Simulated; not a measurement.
# Al2Ru: substituted relatives, part 3 of 4

Aim: put other elements on the sites of Al2Ru (Al → Ga, Ru → Os; Al → B), relax each crystal within the symmetry of the start, and see how size, gap and stability follow.

DFT PBE, scalar-relativistic, plane waves, PAW.

### 6 Seeking the band edges (Ga2Os)

input.yaml

```yaml
crystal:
  lattice:
    - [0.0, 4.168939549, 4.3886031262]
    - [2.3868180267, 0.0, 4.3886031262]
    - [2.3868180267, 4.168939549, 0.0]
  atoms:
    - { symbol: Ga, position: [0.0823863175, 0.4176136825, 0.0823863175] }
    - { symbol: Ga, position: [0.4176136825, 0.0823863175, 0.4176136825] }
    - { symbol: Ga, position: [0.1676136825, 0.8323863175, 0.1676136825] }
    - { symbol: Ga, position: [0.8323863175, 0.1676136825, 0.8323863175] }
    - { symbol: Os, position: [0.75, 0.75, 0.75] }
    - { symbol: Os, position: [0.5, 0.5, 0.5] }
basis:
  ecutwfc: 420
kpoints:
  mp_grid: { grid: [10, 10, 10] }
  band_path: { path: [VBM, CBM], npoints: 2 }
hamiltonian:
  xc: pbe
scf:
  occupations: { method: gaussian, width: 0.02 }
output:
  forces: true
  stress: true
  eigenvalues: true
checkpoint:
  read: start.run
  write: ck
  compress: false
  write_wavefunctions: false
  write_every: 100000
```

Command:

```
$ dft run input.yaml --threads 1 --pin off --max-ram 2560MiB --backend cpu --events-out ev --progress --plain --runs-dir out
```

Output, cut to the lines that bear on the results:

```text
[...]
SCF converged after 2 iterations
Free energy (F): -37902.044555 eV
[...]
E sigma→0 (E₀):  -37902.044555 eV
Fermi energy:    17.200438 eV
[...]
--- Forces (eV/Å), atoms counted from 1 ---
  atom   1  Ga     0.00000000     0.00007616     0.00000000
  atom   2  Ga     0.00000000    -0.00007616     0.00000000
  atom   3  Ga     0.00000000    -0.00007616     0.00000000
  atom   4  Ga     0.00000000     0.00007616     0.00000000
  atom   5  Os    -0.00000000     0.00000000     0.00000000
  atom   6  Os     0.00000000     0.00000000     0.00000000
[...]
--- Stress (GPa, compression-positive) ---
       -0.007198       0.000000       0.000000
        0.000000       0.003900       0.000000
        0.000000       0.000000      -0.006861
  P = ⅓ Tr σ = -0.0034 GPa (-0.034 kbar)
--- Band table (eV; the first three rows and the last of 171) ---
[...]
```

Run time: 92 s. Hardware: 1 thread of Intel Xeon Platinum 8175M at 2.50GHz (Skylake/Cascade Lake), shared host; peak memory 0.81 GiB.

Valence top (0.000, 0.000, 0.000), conduction bottom (0.000, 0.302, 0.302) in fractional k; the gap is 0.680 eV.

### 7 Swap Al → B

The start of B2Ru: fractional positions of relaxed Al2Ru, cell scaled by 0.870, a guess from tabulated radii.

### 8 A first look at the start (B2Ru)

input.yaml

```yaml
crystal:
  lattice:
    - [0.0, 3.5026987379, 3.8431863205]
    - [2.0609713524, 0.0, 3.8431863205]
    - [2.0609713524, 3.5026987379, 0.0]
  atoms:
    - { symbol: B, position: [0.0790116664, 0.4209883336, 0.0790116664] }
    - { symbol: B, position: [0.4209883336, 0.0790116664, 0.4209883336] }
    - { symbol: B, position: [0.1709883336, 0.8290116664, 0.1709883336] }
    - { symbol: B, position: [0.8290116664, 0.1709883336, 0.8290116664] }
    - { symbol: Ru, position: [0.75, 0.75, 0.75] }
    - { symbol: Ru, position: [0.5, 0.5, 0.5] }
basis:
  ecutwfc: 420
kpoints:
  mp_grid: { grid: [6, 6, 6] }
hamiltonian:
  xc: pbe
scf:
  occupations: { method: gaussian, width: 0.1 }
output:
  forces: true
  stress: true
  eigenvalues: true
```

Command:

```
$ dft run input.yaml --threads 1 --pin off --max-ram 2560MiB --backend cpu --events-out ev --progress --plain --runs-dir out
```

Output, cut to the lines that bear on the results:

```text
[...]
SCF converged after 6 iterations
Free energy (F): -12380.482069 eV
[...]
E sigma→0 (E₀):  -12380.482069 eV
Fermi energy:    17.296565 eV
[...]
--- Forces (eV/Å), atoms counted from 1 ---
  atom   1  B      0.00000000     0.72997101    -0.00000000
  atom   2  B      0.00000000    -0.72997101    -0.00000000
  atom   3  B      0.00000000    -0.72997101     0.00000000
  atom   4  B      0.00000000     0.72997101     0.00000000
  atom   5  Ru     0.00000000    -0.00000000     0.00000000
  atom   6  Ru    -0.00000000     0.00000000    -0.00000000
[...]
--- Stress (GPa, compression-positive) ---
      -24.364795      -0.000000       0.000000
       -0.000000      -1.149991      -0.000000
        0.000000      -0.000000     -27.961690
  P = ⅓ Tr σ = -17.8255 GPa (-178.255 kbar)
--- Band table (eV; the first three rows and the last of 46) ---
[... band rows left out ...]
[...]
```

Run time: 5.3 s. Hardware: 1 thread of Intel Xeon Platinum 8175M at 2.50GHz (Skylake/Cascade Lake), shared host; peak memory 0.41 GiB.

Read-out: pressure -17.8 GPa, largest force 0.73 eV/Å, gap on this mesh 0.89 eV. Stress or forces are large, so a loose relaxation on a coarse mesh comes first.

### 9 Coarse relaxation (B2Ru)

Changes to input.yaml since step 8:

```diff
@@ -24 +24,6 @@
   eigenvalues: true
+relax:
+  adjacent_minimum: "off"
+  f_tol: 0.05
+  max_steps: 60
+  cell: { stress_tol: 0.5 }
```

Command:

```
$ dft run input.yaml --threads 1 --pin off --max-ram 2560MiB --backend cpu --events-out ev --progress --plain --runs-dir out
```

Output:

```text
Warning: RAYON_NUM_THREADS=1 ignored (pool sized by the plan → 1); use --threads N
[... 2 set-up lines as earlier in the session ...]
Pseudopotential: B, paw, valence charge 3, recommended cutoff 420 eV (normal), B.paw
[... 6 set-up lines as earlier in the session ...]
Crystal: 6 atoms, lattice volume = 55.488 Å³
Basis set: ecut = 420 eV, 1081 PW (Γ), exchange–correlation on 72×60×60 points (8 copies of the dense FFT grid, shifted against one another)
Bands: 28, of which v1, the nominal top of the filled ones, is band 22 counted from 1 (21 counted from 0)
[... 1 set-up line as earlier in the session ...]
Space group: Fddd (ITA 70), of the structure as read, at distance tolerance 3.8e-5 Å
k-points: 46 of 216
Non-local potential: B, projectors of the file, l = 0: 2, l = 1: 2, l = 2: 1
Non-local potential: Ru, projectors of the file, l = 0: 3, l = 1: 2, l = 2: 2, l = 3: 1
[... 1 set-up line as earlier in the session ...]
PAW one-centre angular grid: B, 110 points (default); XC on 64 Gauss nodes
PAW one-centre angular grid: Ru, 590 points (default); XC on 64 Gauss nodes
[... 3 set-up lines as earlier in the session ...]
SCF iter   1: F=—  HF=-12380.483036 eV  |F-HF|=—  |Δ(HF+E_count)|=         —  Δρ=7.29e-3  dr2=2.25e-2  ethr=1.77e-3  ⟨swp⟩=5.2  Hψ=4803  notcnv=0
preconditioner: auto → none  [insulator: Δε(μ)=0.913 eV  Ē_g=7.937 eV  σ=0.100 eV  W_gap=1.00  n_scr=16 (ndim 8)  ℏωp=26.4 eV  f_vac=0.000  D(μ)=0.00/eV (n_scr^D=0)  ε∞_Penn≈12.0]
SCF iter   2: F=—  HF=-12380.481702 eV  |F-HF|=—  |Δ(HF+E_count)|=   1.33e-3  Δρ=2.71e-3  dr2=1.42e-3  ethr=5.11e-5  ⟨swp⟩=2.3  Hψ=2458  notcnv=0
SCF iter   3: F=—  HF=-12380.482011 eV  |F-HF|=—  |Δ(HF+E_count)|=   3.09e-4  Δρ=7.11e-4  dr2=8.00e-5  ethr=3.23e-6  ⟨swp⟩=2.3  Hψ=2128  notcnv=0
SCF iter   4: F=—  HF=-12380.482067 eV  |F-HF|=—  |Δ(HF+E_count)|=   5.62e-5  Δρ=1.16e-4  dr2=2.65e-6  ethr=1.82e-7  ⟨swp⟩=2.2  Hψ=1779  notcnv=0
iter 5 did not close the SCF: its close was put off for the readings that it lacked (scf_convergence_deferred on its scf_iter line)
SCF iter   5: F=-12380.482069 eV  HF=-12380.482069 eV  |F-HF|=5.22e-9  |Δ(HF+E_count)|=   1.62e-6  Δρ=1.11e-5  dr2=2.62e-8  ethr=6.03e-9  ⟨swp⟩=2.2  Hψ=1856  notcnv=0
SCF iter   6: F=-12380.482069 eV  HF=-12380.482069 eV  |F-HF|=6.37e-11  |Δ(HF+E_count)|=   9.93e-9  Δρ=1.74e-6  dr2=5.61e-10  ethr=5.96e-11  ⟨swp⟩=5.0  Hψ=5102  notcnv=0
SCF 1 converged in 6 iterations: F = -12380.482069 eV  dr2 = 5.61e-10
relax step   1: F+E_penalty+E_count = -12380.48206881 eV  Δ(F+E_penalty+E_count) = +0.000e0 eV  max|allowed force component| = 7.300e-1 eV/Å  Δτ_max = 0.0000 Å  P = -17.825 GPa  Ω = 55.488 Å³  (6 SCF iters, dr2 threshold 1.00e-7 eV, accepted)
Crystal: 6 atoms, lattice volume = 51.431 Å³
Basis set: ecut = 420 eV, 1009 PW (Γ), exchange–correlation on 72×60×60 points (8 copies of the dense FFT grid, shifted against one another)
[... 2 set-up lines as earlier in the session ...]
iter 1 solved again at ethr=8.26e-4 eV; its pass at ethr=3.10e-3 eV (dr2=3.63e-1 eV) is discarded
SCF iter   1: F=—  HF=-12381.055898 eV  |F-HF|=—  |Δ(HF+E_count)|=         —  Δρ=2.17e-2  dr2=3.62e-1  ethr=8.26e-4  ⟨swp⟩=1.0  Hψ=7492  notcnv=0
preconditioner: auto → none  [insulator: Δε(μ)=0.675 eV  Ē_g=8.578 eV  σ=0.100 eV  W_gap=1.00  n_scr=16 (ndim 8)  ℏωp=27.4 eV  f_vac=0.000  D(μ)=0.00/eV (n_scr^D=0)  ε∞_Penn≈11.2]
SCF iter   2: F=—  HF=-12380.986974 eV  |F-HF|=—  |Δ(HF+E_count)|=   6.89e-2  Δρ=5.90e-3  dr2=1.53e-2  ethr=8.23e-4  ⟨swp⟩=2.2  Hψ=1961  notcnv=0
SCF iter   3: F=—  HF=-12380.982942 eV  |F-HF|=—  |Δ(HF+E_count)|=   4.03e-3  Δρ=1.47e-3  dr2=7.88e-4  ethr=3.49e-5  ⟨swp⟩=2.3  Hψ=1927  notcnv=0
SCF iter   4: F=—  HF=-12380.982837 eV  |F-HF|=—  |Δ(HF+E_count)|=   1.04e-4  Δρ=2.18e-4  dr2=9.68e-6  ethr=1.79e-6  ⟨swp⟩=2.3  Hψ=1831  notcnv=0
SCF iter   5: F=—  HF=-12380.982839 eV  |F-HF|=—  |Δ(HF+E_count)|=   1.35e-6  Δρ=3.35e-5  dr2=2.02e-7  ethr=2.20e-8  ⟨swp⟩=2.3  Hψ=2191  notcnv=0
SCF iter   6: F=-12380.982839 eV  HF=-12380.982839 eV  |F-HF|=8.44e-10  |Δ(HF+E_count)|=   5.49e-8  Δρ=5.35e-6  dr2=4.75e-9  ethr=4.60e-10  ⟨swp⟩=2.8  Hψ=4709  notcnv=0
SCF 2 converged in 6 iterations: F = -12380.982839 eV  dr2 = 4.75e-9
relax step   2: F+E_penalty+E_count = -12380.98283884 eV  Δ(F+E_penalty+E_count) = -5.008e-1 eV  max|allowed force component| = 6.378e-1 eV/Å  Δτ_max = 0.0421 Å  P = +4.128 GPa  Ω = 51.431 Å³  energy of the carried Pulay correction = +4.927e-3 eV  (6 SCF iters, dr2 threshold 6.00e-7 eV, accepted)
Crystal: 6 atoms, lattice volume = 51.398 Å³
Basis set: ecut = 420 eV, 999 PW (Γ), exchange–correlation on 72×60×60 points (8 copies of the dense FFT grid, shifted against one another)
iter 1 solved again at ethr=9.65e-5 eV; its pass at ethr=3.10e-3 eV (dr2=4.24e-2 eV) is discarded
SCF iter   1: F=—  HF=-12381.219120 eV  |F-HF|=—  |Δ(HF+E_count)|=         —  Δρ=1.01e-2  dr2=4.23e-2  ethr=9.65e-5  ⟨swp⟩=1.0  Hψ=7477  notcnv=0
preconditioner: auto → none  [insulator: Δε(μ)=0.674 eV  Ē_g=8.594 eV  σ=0.100 eV  W_gap=1.00  n_scr=16 (ndim 8)  ℏωp=27.4 eV  f_vac=0.000  D(μ)=0.00/eV (n_scr^D=0)  ε∞_Penn≈11.2]
SCF iter   2: F=—  HF=-12381.209238 eV  |F-HF|=—  |Δ(HF+E_count)|=   9.88e-3  Δρ=3.90e-3  dr2=3.88e-3  ethr=9.62e-5  ⟨swp⟩=2.1  Hψ=1875  notcnv=0
SCF iter   3: F=—  HF=-12381.208548 eV  |F-HF|=—  |Δ(HF+E_count)|=   6.91e-4  Δρ=7.10e-4  dr2=8.91e-5  ethr=8.82e-6  ⟨swp⟩=2.0  Hψ=1894  notcnv=0
SCF iter   4: F=—  HF=-12381.208556 eV  |F-HF|=—  |Δ(HF+E_count)|=   8.42e-6  Δρ=1.01e-4  dr2=2.03e-6  ethr=2.02e-7  ⟨swp⟩=2.0  Hψ=1908  notcnv=0
iter 5 did not close the SCF: its close was put off for the readings that it lacked (scf_convergence_deferred on its scf_iter line)
SCF iter   5: F=-12381.208556 eV  HF=-12381.208556 eV  |F-HF|=1.84e-8  |Δ(HF+E_count)|=   3.37e-7  Δρ=2.04e-5  dr2=9.39e-8  ethr=4.60e-9  ⟨swp⟩=2.3  Hψ=2251  notcnv=0
SCF iter   6: F=-12381.208556 eV  HF=-12381.208556 eV  |F-HF|=7.22e-10  |Δ(HF+E_count)|=   1.26e-8  Δρ=3.00e-6  dr2=1.38e-9  ethr=2.13e-10  ⟨swp⟩=2.0  Hψ=3937  notcnv=0
the search or the solves at the SCF's close seem to have found levels that the self-consistency loop had missed (the run counts 1). By its estimate they hold under 1e-12 electrons; where the run keeps them, the occupations were computed again with them
SCF 3 converged in 6 iterations: F = -12381.208556 eV  dr2 = 1.38e-9
relax step   3: F+E_penalty+E_count = -12381.20855640 eV  Δ(F+E_penalty+E_count) = -2.257e-1 eV  max|allowed force component| = 5.045e-1 eV/Å  Δτ_max = 0.0580 Å  P = +5.740 GPa  Ω = 51.398 Å³  energy of the carried Pulay correction = +4.969e-3 eV  (6 SCF iters, dr2 threshold 6.00e-7 eV, accepted)
[... from here on, the SCF cycles and remarks between the steps are left out ...]
relax step   4: F+E_penalty+E_count = -12381.58785292 eV  Δ(F+E_penalty+E_count) = -3.793e-1 eV  max|allowed force component| = 2.982e-1 eV/Å  Δτ_max = 0.1476 Å  P = +2.498 GPa  Ω = 52.446 Å³  energy of the carried Pulay correction = +3.660e-3 eV  (6 SCF iters, dr2 threshold 6.00e-7 eV, accepted)
relax step   5: F+E_penalty+E_count = -12381.75211407 eV  Δ(F+E_penalty+E_count) = -1.643e-1 eV  max|allowed force component| = 8.098e-2 eV/Å  Δτ_max = 0.0670 Å  P = +0.483 GPa  Ω = 53.360 Å³  energy of the carried Pulay correction = +2.538e-3 eV  (6 SCF iters, dr2 threshold 6.00e-7 eV, accepted)
relax step   6: F+E_penalty+E_count = -12381.68029109 eV  Δ(F+E_penalty+E_count) = +7.182e-2 eV  max|allowed force component| = 6.139e-1 eV/Å  Δτ_max = 0.1068 Å  P = +1.969 GPa  Ω = 53.465 Å³  energy of the carried Pulay correction = +2.410e-3 eV  (6 SCF iters, dr2 threshold 6.00e-7 eV, rejected (line search))
relax step   7: F+E_penalty+E_count = -12381.78141998 eV  Δ(F+E_penalty+E_count) = -2.931e-2 eV  max|allowed force component| = 8.566e-2 eV/Å  Δτ_max = 0.0200 Å  P = -0.819 GPa  Ω = 53.691 Å³  energy of the carried Pulay correction = +2.137e-3 eV  (7 SCF iters, accepted)
relax step   8: F+E_penalty+E_count = -12381.78441293 eV  Δ(F+E_penalty+E_count) = -2.993e-3 eV  max|allowed force component| = 1.656e-2 eV/Å  Δτ_max = 0.0154 Å  P = -0.084 GPa  Ω = 53.616 Å³  energy of the carried Pulay correction = +2.227e-3 eV  (6 SCF iters, dr2 threshold 6.00e-7 eV, accepted)
relax step   9: F+E_penalty+E_count = -12381.80569799 eV  Δ(F+E_penalty+E_count) = -2.129e-2 eV  max|allowed force component| = 8.321e-4 eV/Å  Δτ_max = 0.0000 Å  P = +0.493 GPa  Ω = 53.616 Å³  stress off target by 1.70e0 GPa  SCF on the basis re-selected at this cell (its energy is not comparable with the rows above)  (6 SCF iters)
relax step  10: F+E_penalty+E_count = -12381.80795289 eV  Δ(F+E_penalty+E_count) = -2.255e-3 eV  max|allowed force component| = 1.491e-3 eV/Å  Δτ_max = 0.0056 Å  P = +0.125 GPa  Ω = 53.746 Å³  energy of the carried Pulay correction = -1.617e-4 eV  (6 SCF iters, dr2 threshold 6.00e-7 eV, accepted)
iter 1 solved again at ethr=4.66e-8 eV; its pass at ethr=3.10e-3 eV (dr2=2.05e-5 eV) is discarded
SCF iter   1: F=—  HF=-12381.808164 eV  |F-HF|=—  |Δ(HF+E_count)|=         —  Δρ=2.60e-5  dr2=4.14e-8  ethr=4.66e-8  ⟨swp⟩=3.5  Hψ=8788  notcnv=0
preconditioner: auto → none  [insulator: Δε(μ)=0.144 eV  Ē_g=8.131 eV  σ=0.100 eV  W_gap=0.58  n_scr=16 (ndim 8)  ℏωp=26.8 eV  f_vac=0.000  D(μ)=0.45/eV (n_scr^D=0)  ε∞_Penn≈11.9]
SCF iter   2: F=—  HF=-12381.808167 eV  |F-HF|=—  |Δ(HF+E_count)|=   3.14e-6  Δρ=1.22e-5  dr2=7.77e-9  ethr=9.42e-11  ⟨swp⟩=2.2  Hψ=2091  notcnv=0
iter 3 did not close the SCF: its close was put off for the readings that it lacked (scf_convergence_deferred on its scf_iter line)
SCF iter   3: F=-12381.808167 eV  HF=-12381.808167 eV  |F-HF|=1.02e-9  |Δ(HF+E_count)|=   6.34e-8  Δρ=1.55e-6  dr2=2.08e-10  ethr=1.77e-11  ⟨swp⟩=2.1  Hψ=1961  notcnv=0
iter 4 did not close the SCF: its close was put off for the readings that it lacked (scf_convergence_deferred on its scf_iter line)
SCF iter   4: F=-12381.808167 eV  HF=-12381.808167 eV  |F-HF|=1.27e-11  |Δ(HF+E_count)|=   1.06e-9  Δρ=2.83e-7  dr2=1.49e-11  ethr=1.00e-12  ⟨swp⟩=2.3  Hψ=2214  notcnv=0
iter 5 did not close the SCF: its close was put off for the readings that it lacked (scf_convergence_deferred on its scf_iter line)
SCF iter   5: F=-12381.808167 eV  HF=-12381.808167 eV  |F-HF|=1.82e-12  |Δ(HF+E_count)|=  2.18e-11  Δρ=3.23e-8  dr2=1.64e-13  ethr=1.00e-12  ⟨swp⟩=1.0  Hψ=1288  notcnv=0
iter 6 did not close the SCF: its close was put off for the readings that it lacked (scf_convergence_deferred on its scf_iter line)
SCF iter   6: F=-12381.808167 eV  HF=-12381.808167 eV  |F-HF|=0.00e0  |Δ(HF+E_count)|=    0.00e0  Δρ=5.94e-9  dr2=5.45e-15  ethr=1.00e-12  ⟨swp⟩=1.0  Hψ=1288  notcnv=0
SCF iter   7: F=-12381.808167 eV  HF=-12381.808167 eV  |F-HF|=0.00e0  |Δ(HF+E_count)|=    0.00e0  Δρ=1.49e-9  dr2=9.78e-16  ethr=1.00e-12  ⟨swp⟩=1.1  Hψ=2799  notcnv=0
SCF 11 converged in 7 iterations: F = -12381.808167 eV  dr2 = 9.78e-16
relax step  11: F+E_penalty+E_count = -12381.80816711 eV  Δ(F+E_penalty+E_count) = -2.142e-4 eV  max|allowed force component| = 1.602e-3 eV/Å  Δτ_max = 0.0000 Å  P = +0.128 GPa  Ω = 53.746 Å³  stress off target by 3.70e-1 GPa  SCF on the basis re-selected at this cell (its energy is not comparable with the rows above)  (7 SCF iters)
basis re-selected at this cell: Δ(F+E_penalty+E_count) = -2.142e-4 eV, ΔP = +0.003 GPa vs the last step (what re-selecting the basis moved, of the pressure what is left beyond the Pulay correction that the steps carried, after the strain that the cell walked since its last selection, with what the two solves' SCF thresholds leave and, on support functions, any second-order correction that the steps lacked; it is no measure of the basis error at this ecutwfc). This SCF's stress stands 3.70e-1 GPa from its target on what of the cell is left free (relax.cell.stress_tol is 5.00e-1 GPa) and its largest allowed force component is 1.60e-3 eV/Å (relax.f_tol is 5.00e-2 eV/Å): within both
SCF converged after 7 iterations
Free energy (F): -12381.808167 eV
Harris-Foulkes:  -12381.808167 eV  (|F-HF|=0.00e0)
Internal energy: -12381.805917 eV  (E = F + TS)
E sigma→0 (E₀):  -12381.807042 eV
Entropy (-TS):   -0.002251 eV (-0.375 meV/atom)
Fermi energy:    17.050652 eV
--- Per-component energies (eV) ---
  E_band       = -183.778654
  E_kinetic    = 1218.087004
  E_local      = -3359.425526  (includes V_loc(G=0)·N_el)
  E_nonlocal   = 730.170790
  E_hartree    = 1156.022069
  E_xc         = -510.638671
  E_vxc        = -632.662036  (∫ρ·V_xc dr)
  E_paw        = -7234.514580  (= ΣΔE_a)
  E_vpaw       = -451.992638  (= ΣTr[D̂ρ^β])
  E_aug_tail   = -0.000388  (compensation charges beyond the density's cutoff)
  E_ewald      = -4381.506614
  E_smearing   = -0.002251  (= −TS)
  E_closure    = -0.000000  (closes the sum)
  Σ components = -12381.808167   (vs F -12381.808167, Δ=0.00e0)
--- Forces (eV/Å), atoms counted from 1 ---
  atom   1  B     -0.00000000     0.00160185    -0.00000000
  atom   2  B      0.00000000    -0.00160185     0.00000000
  atom   3  B      0.00000000    -0.00160185     0.00000000
  atom   4  B     -0.00000000     0.00160185    -0.00000000
  atom   5  Ru     0.00000000    -0.00000000     0.00000000
  atom   6  Ru    -0.00000000     0.00000000    -0.00000000
  max |Σ_I F_I| component: 1.73e-17 eV/Å
--- Stress (GPa, compression-positive) ---
       -0.020016      -0.000000       0.000000
       -0.000000       0.369601      -0.000000
        0.000000      -0.000000       0.034082
  P = ⅓ Tr σ = 0.1279 GPa (1.279 kbar)
--- Band table (eV; the first three rows and the last of 46) ---
  k-point 0: bands = ["-55.7790", "-55.7088", "-26.0031", "-25.9775", "-25.9048", "-25.7382", "-25.5461", "-25.5227", "3.9594", "9.0289", "10.7744", "10.8243", "11.3565", "12.0161", "12.4174", "12.8201", "13.1177", "14.1488", "14.6137", "15.0817", "15.7372", "16.8231", "19.1071", "20.7146", "22.1474", "22.1538", "22.5057", "22.5496"]
  k-point 1: bands = ["-55.7754", "-55.7122", "-26.0062", "-25.9911", "-25.8869", "-25.7356", "-25.5572", "-25.5256", "4.3627", "8.9251", "9.9539", "10.4508", "11.8996", "12.5160", "12.8467", "13.2563", "13.4754", "13.8606", "13.9786", "14.9977", "15.9420", "16.7306", "18.8648", "19.3831", "21.0144", "21.6506", "22.4269", "22.9331"]
  k-point 2: bands = ["-55.7666", "-55.7204", "-26.0141", "-26.0108", "-25.8623", "-25.7157", "-25.5975", "-25.5222", "5.4537", "8.3199", "9.1262", "10.8376", "11.7586", "12.3386", "12.8120", "13.5039", "13.9375", "14.3216", "14.4039", "15.1279", "15.8589", "16.6962", "17.6975", "19.1015", "19.4181", "20.0280", "22.2960", "22.8467"]
  k-point 45: bands = ["-55.7433", "-55.7433", "-26.0288", "-26.0288", "-25.6916", "-25.6916", "-25.6469", "-25.6469", "6.2895", "6.2895", "11.0291", "11.0291", "11.3251", "11.3251", "13.0391", "13.0391", "14.1220", "14.1220", "15.5730", "15.5730", "16.0405", "16.0405", "19.5482", "19.5482", "20.5587", "20.5587", "22.9825", "22.9825"]
--- Relaxed structure (9 steps of the walk, 8 accepted, 2 SCFs on fresh bases) ---
  F+E_penalty+E_count = -12381.80816711 eV   max|allowed force component| = 1.602e-3 eV/Å   (the final SCF, on the basis selected at the relaxed cell)
  cell:  # Å, volume = 53.7458 Å³
    - [-5.787376786100436e-33, 4.050875606696215, 3.323886941002773]
    - [1.9958091793433606, 4.56103127456749e-18, 3.323886941002773]
    - [1.9958091793433606, 4.050875606696215, 4.1569461266378315e-18]
  atoms:
    - { symbol: B, position: [0.1297923178118018, 0.3702076821881981, 0.1297923178118018] }
    - { symbol: B, position: [0.3702076821881982, 0.12979231781180173, 0.3702076821881982] }
    - { symbol: B, position: [0.12020768218819816, 0.8797923178118017, 0.12020768218819816] }
    - { symbol: B, position: [0.8797923178118018, 0.1202076821881981, 0.8797923178118017] }
    - { symbol: Ru, position: [0.75, 0.7499999999999998, 0.7500000000000001] }
    - { symbol: Ru, position: [0.49999999999999994, 0.49999999999999994, 0.49999999999999994] }
```

Wall time 76 s (1 thread of Intel Xeon Platinum 8175M at 2.50GHz (Skylake/Cascade Lake), shared host); peak memory 0.45 GiB.

Step by step:

| step | energy from step 1 (eV/cell) | largest force component (eV/Å) | pressure (GPa) | volume (Å³) |
| --- | --- | --- | --- | --- |
| 1 | 0.0000 | 0.7300 | -17.83 | 55.49 |
| 2 | -0.5008 | 0.6378 | 4.13 | 51.43 |
| 3 | -0.7265 | 0.5045 | 5.74 | 51.40 |
| 4 | -1.1058 | 0.2982 | 2.50 | 52.45 |
| 5 | -1.2700 | 0.0810 | 0.48 | 53.36 |
| 6 | -1.1982 | 0.6139 | 1.97 | 53.47 |
| 7 | -1.2994 | 0.0857 | -0.82 | 53.69 |
| 8 | -1.3023 | 0.0166 | -0.08 | 53.62 |
| 9 | -1.3236 | 0.0008 | 0.49 | 53.62 |
| 10 | -1.3259 | 0.0015 | 0.13 | 53.75 |
| 11 | -1.3261 | 0.0016 | 0.13 | 53.75 |

Step 1 is the start. Steps 9, 11 each repeat the geometry before them on a plane-wave basis chosen anew, so the energy can jump there without any move. Step 6 was tried and not accepted.

Lengths and angles in the start's conventional setting:

|  | before | after | change |
| --- | --- | --- | --- |
| a (Å) | 4.122 | 3.992 | -3.2 % |
| b (Å) | 7.005 | 8.102 | +15.7 % |
| c (Å) | 7.686 | 6.648 | -13.5 % |
| volume (Å³/atom) | 9.25 | 8.96 | -3.1 % |
| shortest distance (Å) | 2.250 | 1.940 | -13.8 % |
| space group (0.01 Å) | Fddd | Fddd | same |

The run keeps the 8 symmetry operations of the start, so it could not have lowered the symmetry.

(Part 3 of 4 ends here.)
